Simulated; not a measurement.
**BeH3+ (singlet): one geometry, many settings at scale of all distances = 0.897**

Aim: run BeH3+ (singlet) at one geometry under a spread of methods and options, and see what each costs and gives.

The runs use an electronic-structure code, Gaussian basis; the settings change from run to run.

23 further runs of the same task are left out: 10 for a known fault of the program, 10 that didn't finish, 3 set aside as unsound or not needed. Runs told in other sessions of the task aren't counted.

## Step 1: The geometry

The geometry derives from a PBE0/def2-TZVP stationary point (not a proven minimum). All distances are scaled together.

4 atoms, charge 1, spin multiplicity 1.

Atoms are counted from 1 here; the program's logs count them from 0.

Bond lengths: Be1–H2 1.509 Å, Be1–H3 1.180 Å, Be1–H4 1.509 Å, H2–H4 0.700 Å. Angles: H2–Be1–H3 166.6°, H2–Be1–H4 26.8°, H3–Be1–H4 166.6°, Be1–H2–H4 76.6°, Be1–H4–H2 76.6°.

## Step 2: BCCD(T) on RHF/def2-SVP

The input, in.yaml:

```yaml
crystal:
  periodic: [false, false, false]
  atoms:
    - {symbol: Be, position_ang: [0.000000, 0.000000, 0.146980]}
    - {symbol: H, position_ang: [0.000000, 0.350157, -1.320623]}
    - {symbol: H, position_ang: [0.000000, 0.000000, 1.327071]}
    - {symbol: H, position_ang: [0.000000, -0.350157, -1.320623]}
basis:
  gaussian: {orbitals: def2-SVP}
total_charge: 1
magnetization: {spin_polarized: false}
hamiltonian: {pseudopotentials: {relativity: scalar}}
correlation: {method: bccd_t, electrons: outside_noble_gas}
accuracy: high
```

Command:

```
$ dft run in.yaml --threads 1 --pin off --events-out ev --progress --plain --max-ram 2393MiB
```

Output:

```text
Functional definition: HF
  name "HF"
  cite "Fock, Z. Phys. 61, 126 (1930) doi:10.1007/BF01340294"
  parent pbe
  exchange = exact_x
  correlation = 0
500 factors; integrals over basis functions are off by at most 6.1e-9 eV
mean field evaluation 1: about -434.6055 eV, gradient 9.8e0 eV
mean field evaluation 2: about -434.6036 eV, gradient 9.7e0 eV
mean field evaluation 4: about -435.1307 eV, gradient 3.1e-1 eV
mean field evaluation 8: about -435.1315 eV, gradient 3.5e-5 eV
mean field evaluation 16: about -435.1315 eV, gradient 4.9e-8 eV
mean field -435.13151396 eV, -15.9907881953 hartree, gradient 4.9e-8 eV, S^2 0.000000; 0 other end points of the search recorded, 0 dependent functions left out
1 core orbitals not correlated: weight in the atoms' cores, before any rotation towards them, 1.000 or more for the frozen orbitals, at most 0.000 for the correlated occupied ones
reference -435.13151396 eV, -15.9907881953 hartree; 2, 2 occupied and 21, 21 virtual orbitals, 500 factors
second order -1.32889588 eV of doubles, -0.00000000 eV of singles
cycle   1  -1.62974123 eV  change   -3.0e-1 eV  update   3.6e-2
cycle   2  -1.74291338 eV  change   -1.1e-1 eV  update   1.2e-2
cycle   3  -1.74374629 eV  change   -8.3e-4 eV  update   2.1e-3
cycle   4  -1.74377019 eV  change   -2.4e-5 eV  update   5.3e-4
cycle   5  -1.74364744 eV  change    1.2e-4 eV  update   1.3e-4
cycle   6  -1.74362431 eV  change    2.3e-5 eV  update   3.1e-5
cycle   7  -1.74363454 eV  change   -1.0e-5 eV  update   6.4e-6
cycle   8  -1.74363483 eV  change   -3.0e-7 eV  update   1.7e-6
cycle   9  -1.74363391 eV  change    9.2e-7 eV  update   4.9e-7
cycle  10  -1.74363411 eV  change   -2.0e-7 eV  update   1.1e-7
cycle  11  -1.74363411 eV  change    2.5e-9 eV  update   2.8e-8
cycle  12  -1.74363414 eV  change   -2.7e-8 eV  update   1.2e-8
cycle  13  -1.74363403 eV  change    1.0e-7 eV  update   4.7e-8
cycle  14  -1.74363399 eV  change    4.0e-8 eV  update   1.4e-8
cycle  15  -1.74363399 eV  change    1.6e-9 eV  update   2.4e-9
cycle  16  -1.74363399 eV  change   -1.1e-9 eV  update  4.7e-10
cycle  17  -1.74363399 eV  change  -3.5e-11 eV  update  8.9e-11
perturbative correction -0.00349606 eV, -0.0001284779 hartree
Total energy: -436.87864401 eV, -16.0549940404 hartree
Relativity: scalar
```

Wall time 0.3 s (1 thread of Arm Neoverse V1, shared host).

From the report: correlation -1.7471 eV; largest double amplitude 0.04.

## Step 3: CCSDT/6-31G*

The input, in.yaml:

```yaml
crystal:
  periodic: [false, false, false]
  atoms:
    - {symbol: Be, position_ang: [0.000000, 0.000000, 0.146980]}
    - {symbol: H, position_ang: [0.000000, 0.350157, -1.320623]}
    - {symbol: H, position_ang: [0.000000, 0.000000, 1.327071]}
    - {symbol: H, position_ang: [0.000000, -0.350157, -1.320623]}
basis:
  gaussian: {orbitals: "6-31G*"}
total_charge: 1
magnetization: {spin_polarized: true, initial_magnetization: 0}
hamiltonian: {xc: {name: PBE0}}
correlation: {method: ccsdt, electrons: outside_noble_gas}
```

The command is unchanged.

Output:

```text
Functional definition: PBE0
  name "PBE0"
  cite "Adamo & Barone, J. Chem. Phys. 110, 6158 (1999) doi:10.1063/1.478522"
  cite "Perdew, Burke & Ernzerhof, Phys. Rev. Lett. 77, 3865 (1996) doi:10.1103/PhysRevLett.77.3865"
  parent pbe
  parameter a = 0.25
  parameter kappa = 0.804
  parameter beta = 0.06672455060314922
  exchange = (1 - a)*pbe_x(kappa = kappa, mu = beta*pi^2/3) + a*exact_x
  correlation = pbe_c(beta = beta)
382 factors; integrals over basis functions are off by at most 2.3e-7 eV
mean field evaluation 1: about -437.8019 eV, gradient 7.0e0 eV
mean field evaluation 2: about -437.7939 eV, gradient 7.0e0 eV
mean field evaluation 4: about -438.1536 eV, gradient 1.1e-1 eV
mean field evaluation 8: about -438.1536 eV, gradient 8.0e-4 eV
mean field -438.15360708 eV, -16.1018480692 hartree, gradient 6.7e-6 eV, S^2 0.000000; 0 other end points of the search recorded, 0 dependent functions left out
1 core orbitals not correlated: weight in the atoms' cores, before any rotation towards them, 1.000 or more for the frozen orbitals, at most 0.000 for the correlated occupied ones
reference -435.30685796 eV, -15.9972319683 hartree; 2, 2 occupied and 18, 18 virtual orbitals, 382 factors
second order -1.11458306 eV of doubles, -0.01780969 eV of singles
cycle   1  -1.39163271 eV  change   -2.6e-1 eV  update   3.5e-2
cycle   2  -1.50111986 eV  change   -1.1e-1 eV  update   1.2e-2
cycle   3  -1.50246477 eV  change   -1.3e-3 eV  update   2.7e-3
cycle   4  -1.50310614 eV  change   -6.4e-4 eV  update   8.5e-4
cycle   5  -1.50305732 eV  change    4.9e-5 eV  update   2.3e-4
cycle   6  -1.50303142 eV  change    2.6e-5 eV  update   4.2e-5
cycle   7  -1.50304023 eV  change   -8.8e-6 eV  update   1.4e-5
cycle   8  -1.50304347 eV  change   -3.2e-6 eV  update   4.6e-6
cycle   9  -1.50304225 eV  change    1.2e-6 eV  update   1.2e-6
cycle  10  -1.50304242 eV  change   -1.6e-7 eV  update   3.7e-7
Total energy: -436.80990037 eV, -16.0524677583 hartree
```

It took 0.94 s on 1 thread of Arm Neoverse V1, shared host.

From the report: ⟨S²⟩ of the determinant 0.000 (pure singlet: 0.00); correlation -1.5030 eV; T1 0.006; largest double amplitude 0.04. The orbitals are Kohn-Sham ones, so correlation energy and T1 don't compare with those on Hartree-Fock orbitals.

## Step 4: CCSD(T) on RHF/cc-pVTZ

The input, in.yaml:

```yaml
crystal:
  periodic: [false, false, false]
  atoms:
    - {symbol: Be, position_ang: [0.000000, 0.000000, 0.146980]}
    - {symbol: H, position_ang: [0.000000, 0.350157, -1.320623]}
    - {symbol: H, position_ang: [0.000000, 0.000000, 1.327071]}
    - {symbol: H, position_ang: [0.000000, -0.350157, -1.320623]}
basis:
  gaussian: {orbitals: cc-pVTZ}
total_charge: 1
magnetization: {spin_polarized: false}
correlation: {method: ccsd_t, electrons: outside_noble_gas}
scf: {lower_state_search: full}
output: {forces: true}
```

Launched as before.

Output:

```text
Functional definition: HF
  name "HF"
  cite "Fock, Z. Phys. 61, 126 (1930) doi:10.1007/BF01340294"
  parent pbe
  exchange = exact_x
  correlation = 0
386 factors; integrals over basis functions are off by at most 2.0e-3 eV
mean field evaluation 1: about -435.1190 eV, gradient 1.0e1 eV
mean field evaluation 2: about -435.1181 eV, gradient 1.0e1 eV
mean field evaluation 4: about -435.6929 eV, gradient 3.4e-1 eV
mean field evaluation 8: about -435.6939 eV, gradient 5.8e-5 eV
mean field evaluation 16: about -435.6939 eV, gradient 1.2e-6 eV
mean field -435.69387306 eV, -16.0114545110 hartree, gradient 1.2e-6 eV, S^2 0.000000; 0 other end points of the search recorded, 0 dependent functions left out
1 core orbitals not correlated: weight in the atoms' cores, before any rotation towards them, 1.000 or more for the frozen orbitals, at most 0.000 for the correlated occupied ones
reference -435.69387306 eV, -16.0114545110 hartree; 2, 2 occupied and 69, 69 virtual orbitals, 386 factors
second order -1.71624432 eV of doubles, -0.00000000 eV of singles
cycle   1  -2.00689738 eV  change   -2.9e-1 eV  update   3.7e-2
cycle   2  -2.13021561 eV  change   -1.2e-1 eV  update   1.3e-2
cycle   3  -2.13123772 eV  change   -1.0e-3 eV  update   2.3e-3
cycle   4  -2.13131446 eV  change   -7.7e-5 eV  update   7.3e-4
cycle   5  -2.13120077 eV  change    1.1e-4 eV  update   2.3e-4
cycle   6  -2.13118882 eV  change    1.2e-5 eV  update   5.1e-5
cycle   7  -2.13120333 eV  change   -1.5e-5 eV  update   1.4e-5
cycle   8  -2.13120602 eV  change   -2.7e-6 eV  update   3.2e-6
perturbative correction -0.00753705 eV, -0.0002769816 hartree
the calculation of the forces begins
Total energy: -437.83261613 eV, -16.0900518693 hartree
Atom 0 at     0.000000     0.000000     0.146980 Å, force    -0.000000     0.000000    -1.616816 eV/Å
Atom 1 at     0.000000     0.350157    -1.320623 Å, force    -0.000000     2.742126    -0.611016 eV/Å
Atom 2 at     0.000000     0.000000     1.327071 Å, force     0.000000    -0.000000     2.838848 eV/Å
Atom 3 at     0.000000    -0.350157    -1.320623 Å, force     0.000000    -2.742126    -0.611016 eV/Å
Dipole moment:    -0.000000    -0.000000    -0.632201 e Å
```

Wall time 2 s (1 thread of Arm Neoverse V1, shared host).

From the report: correlation -2.1387 eV; T1 0.005; largest double amplitude 0.03.

## Step 5: BCCD(T) on RHF/cc-pVTZ

Changes to in.yaml since step 4:

```diff
@@ -11,4 +11,2 @@
 magnetization: {spin_polarized: false}
-correlation: {method: ccsd_t, electrons: outside_noble_gas}
-scf: {lower_state_search: full}
-output: {forces: true}
+correlation: {method: bccd_t, electrons: outside_noble_gas, diis_vectors: 12}
```

Launched as before.

Output:

```text
Functional definition: HF
  name "HF"
  cite "Fock, Z. Phys. 61, 126 (1930) doi:10.1007/BF01340294"
  parent pbe
  exchange = exact_x
  correlation = 0
386 factors; integrals over basis functions are off by at most 2.0e-3 eV
mean field evaluation 1: about -435.1190 eV, gradient 1.0e1 eV
mean field evaluation 2: about -435.1181 eV, gradient 1.0e1 eV
mean field evaluation 4: about -435.6929 eV, gradient 3.4e-1 eV
mean field evaluation 8: about -435.6939 eV, gradient 5.8e-5 eV
mean field evaluation 16: about -435.6939 eV, gradient 1.2e-6 eV
mean field -435.69387306 eV, -16.0114545110 hartree, gradient 1.2e-6 eV, S^2 0.000000; 0 other end points of the search recorded, 0 dependent functions left out
1 core orbitals not correlated: weight in the atoms' cores, before any rotation towards them, 1.000 or more for the frozen orbitals, at most 0.000 for the correlated occupied ones
reference -435.69387306 eV, -16.0114545110 hartree; 2, 2 occupied and 69, 69 virtual orbitals, 386 factors
second order -1.71624432 eV of doubles, -0.00000000 eV of singles
cycle   1  -2.00766171 eV  change   -2.9e-1 eV  update   3.7e-2
cycle   2  -2.13045958 eV  change   -1.2e-1 eV  update   1.3e-2
cycle   3  -2.13135977 eV  change   -9.0e-4 eV  update   2.2e-3
cycle   4  -2.13128058 eV  change    7.9e-5 eV  update   6.8e-4
cycle   5  -2.13111575 eV  change    1.6e-4 eV  update   2.2e-4
cycle   6  -2.13110437 eV  change    1.1e-5 eV  update   4.9e-5
cycle   7  -2.13111937 eV  change   -1.5e-5 eV  update   1.3e-5
cycle   8  -2.13112155 eV  change   -2.2e-6 eV  update   3.2e-6
perturbative correction -0.00763123 eV, -0.0002804427 hartree
Total energy: -437.83262584 eV, -16.0900522260 hartree
```

It took 0.69 s on 1 thread of Arm Neoverse V1, shared host.

From the report: correlation -2.1388 eV; largest double amplitude 0.03.

## Step 6: BCCD/def2-SVPD

Changes to in.yaml since step 5:

```diff
@@ -8,5 +8,7 @@
 basis:
-  gaussian: {orbitals: cc-pVTZ}
+  gaussian: {orbitals: def2-SVPD}
 total_charge: 1
-magnetization: {spin_polarized: false}
-correlation: {method: bccd_t, electrons: outside_noble_gas, diis_vectors: 12}
+magnetization: {spin_polarized: true, initial_magnetization: 0}
+hamiltonian: {xc: {name: r2SCAN}}
+correlation: {method: bccd, electrons: outside_noble_gas}
+accuracy: high
```

Same command.

Output:

```text
Functional definition: r2SCAN
  name "r2SCAN"
  cite "Furness, Kaplan, Ning, Perdew & Sun, J. Phys. Chem. Lett. 11, 8208 (2020) doi:10.1021/acs.jpclett.0c02405"
  cite "Furness, Kaplan, Ning, Perdew & Sun, J. Phys. Chem. Lett. 11, 9248 (2020) doi:10.1021/acs.jpclett.0c03077"
  parent r2scan
  parameter k0 = 0.174
  parameter k1 = 0.065
  parameter a1 = 4.9479
  exchange = r2scan_x(k0 = k0, k1 = k1, a1 = a1)
  correlation = r2scan_c
697 factors; integrals over basis functions are off by at most 3.0e-9 eV
mean field evaluation 1: about -437.6272 eV, gradient 9.8e0 eV
mean field evaluation 2: about -437.6262 eV, gradient 9.8e0 eV
mean field evaluation 4: about -438.3842 eV, gradient 3.4e-1 eV
mean field evaluation 8: about -438.3851 eV, gradient 5.4e-4 eV
mean field evaluation 16: about -438.3851 eV, gradient 1.2e-8 eV
mean field -438.38508197 eV, -16.1103546145 hartree, gradient 1.2e-8 eV, S^2 0.000000; 0 other end points of the search recorded, 0 dependent functions left out
1 core orbitals not correlated: weight in the atoms' cores, before any rotation towards them, 1.000 or more for the frozen orbitals, at most 0.000 for the correlated occupied ones
reference -435.09483628 eV, -15.9894403153 hartree; 2, 2 occupied and 33, 33 virtual orbitals, 697 factors
second order -1.39515992 eV of doubles, -0.01631940 eV of singles
cycle   1  -1.72096014 eV  change   -3.1e-1 eV  update   3.6e-2
cycle   2  -1.83691876 eV  change   -1.2e-1 eV  update   1.2e-2
cycle   3  -1.83850135 eV  change   -1.6e-3 eV  update   1.6e-3
cycle   4  -1.83867778 eV  change   -1.8e-4 eV  update   4.7e-4
cycle   5  -1.83866031 eV  change    1.7e-5 eV  update   1.7e-4
cycle   6  -1.83864989 eV  change    1.0e-5 eV  update   4.2e-5
cycle   7  -1.83866097 eV  change   -1.1e-5 eV  update   9.0e-6
cycle   8  -1.83866276 eV  change   -1.8e-6 eV  update   2.2e-6
cycle   9  -1.83866189 eV  change    8.7e-7 eV  update   5.0e-7
cycle  10  -1.83866198 eV  change   -9.1e-8 eV  update   1.5e-7
cycle  11  -1.83866194 eV  change    4.4e-8 eV  update   4.7e-8
cycle  12  -1.83866194 eV  change   -5.6e-9 eV  update   1.7e-8
cycle  13  -1.83866195 eV  change   -5.0e-9 eV  update   9.8e-9
cycle  14  -1.83866181 eV  change    1.3e-7 eV  update   4.8e-8
cycle  15  -1.83866178 eV  change    3.3e-8 eV  update   1.2e-8
cycle  16  -1.83866178 eV  change    2.8e-9 eV  update   2.0e-9
cycle  17  -1.83866178 eV  change  -3.5e-10 eV  update  5.0e-10
Total energy: -436.93349805 eV, -16.0570098893 hartree
```

Run time: 3.6 s. Hardware: 1 thread of Arm Neoverse V1, shared host.

From the report: ⟨S²⟩ of the determinant 0.000 (pure singlet: 0.00); correlation -1.8387 eV; largest double amplitude 0.04.

## Step 7: NEVPT2(2,10)/def2-SVPD

Changes to in.yaml since step 6:

```diff
@@ -10,5 +10,3 @@
 total_charge: 1
-magnetization: {spin_polarized: true, initial_magnetization: 0}
-hamiltonian: {xc: {name: r2SCAN}}
-correlation: {method: bccd, electrons: outside_noble_gas}
-accuracy: high
+correlation: {method: sc_nevpt2, electrons: all, active_space: {window: {electrons: 2, orbitals: 10}}}
+output: {forces: true}
```

The command is unchanged.

Output:

```text
Functional definition: HF
  name "HF"
  cite "Fock, Z. Phys. 61, 126 (1930) doi:10.1007/BF01340294"
  parent pbe
  exchange = exact_x
  correlation = 0
391 factors; integrals over basis functions are off by at most 8.8e-4 eV
mean field evaluation 1: about -434.5752 eV, gradient 9.8e0 eV
mean field evaluation 2: about -434.5907 eV, gradient 9.9e0 eV
mean field evaluation 4: about -435.1242 eV, gradient 3.4e-1 eV
mean field evaluation 8: about -435.1248 eV, gradient 3.5e-4 eV
mean field -435.12479608 eV, -15.9905413176 hartree, gradient 3.8e-6 eV, S^2 0.000000; 0 other end points of the search recorded, 0 dependent functions left out
reference -435.12479608 eV, -15.9905413176 hartree; 3, 3 occupied and 33, 33 virtual orbitals, 391 factors
state -435.96253106 eV, -16.0213275104 hartree
state -435.96253106 eV, -16.0213275104 hartree; corrected -436.73979299 eV, -16.0498913594 hartree
WARN: 2 active orbitals are nearly empty or full. The corrections depend on them more than the energy does, and are more stable in an active space without them
the calculation of the forces begins
Total energy: -436.73979299 eV, -16.0498913594 hartree
Atom 0 at     0.000000     0.000000     0.146980 Å, force    -0.000000    -0.000000    -1.764651 eV/Å
Atom 1 at     0.000000     0.350157    -1.320623 Å, force     0.000000     3.054170    -0.557042 eV/Å
Atom 2 at     0.000000     0.000000     1.327071 Å, force     0.000000     0.000000     2.878735 eV/Å
Atom 3 at     0.000000    -0.350157    -1.320623 Å, force     0.000000    -3.054170    -0.557042 eV/Å
Dipole moment:     0.000000    -0.000000    -0.649677 e Å
```

Run time: 6 s. Hardware: 1 thread of Arm Neoverse V1, shared host.

From the report: 44 determinants; active occupations 1.96, 0.01, 0.01, 0.01, 0.01, 0.00, 0.00, 0.00, 0.00, 0.00. The report marks this result as in doubt.

## Step 8: The runs in one table

Where basis and cores are those of an earlier FCI/cc-pVTZ run (-437.8345 eV), and the records show the same count of frozen orbitals and kind of state, the miss against it is given; a blank cell means that this couldn't be shown. † marks a result that the program doubts.

```csv
level,correlated,functions,energy (eV),from FCI (meV),time
BCCD(T) on RHF/def2-SVP (relativity set),outside noble gas,24,-436.8786,,0.3 s
CCSDT/6-31G* (on PBE0 orbitals),outside noble gas,21,-436.8099,,0.94 s
CCSD(T) on RHF/cc-pVTZ,outside noble gas,72,-437.8326,1.9,2 s
BCCD(T) on RHF/cc-pVTZ,outside noble gas,72,-437.8326,1.9,0.69 s
BCCD/def2-SVPD (on r2SCAN orbitals),outside noble gas,36,-436.9335,,3.6 s
"NEVPT2(2,10)/def2-SVPD †",all,36,-436.7398,,6 s
```

## Step 9: Summary of results

| quantity | value |
| --- | --- |
| runs | 6 |
| quickest | BCCD(T) on RHF/def2-SVP (relativity set), 0.3 s |
| slowest | NEVPT2(2,10)/def2-SVPD †, 6 s |

In words: Total energies in different bases, with other cores or another treatment of relativity can't be set against each other. NEVPT2(2,10)/def2-SVPD † took 20 times as long as BCCD(T) on RHF/def2-SVP (relativity set); the jobs differ in more than the method. Among the correlated runs with a miss given, it spans +2 to +2 meV.
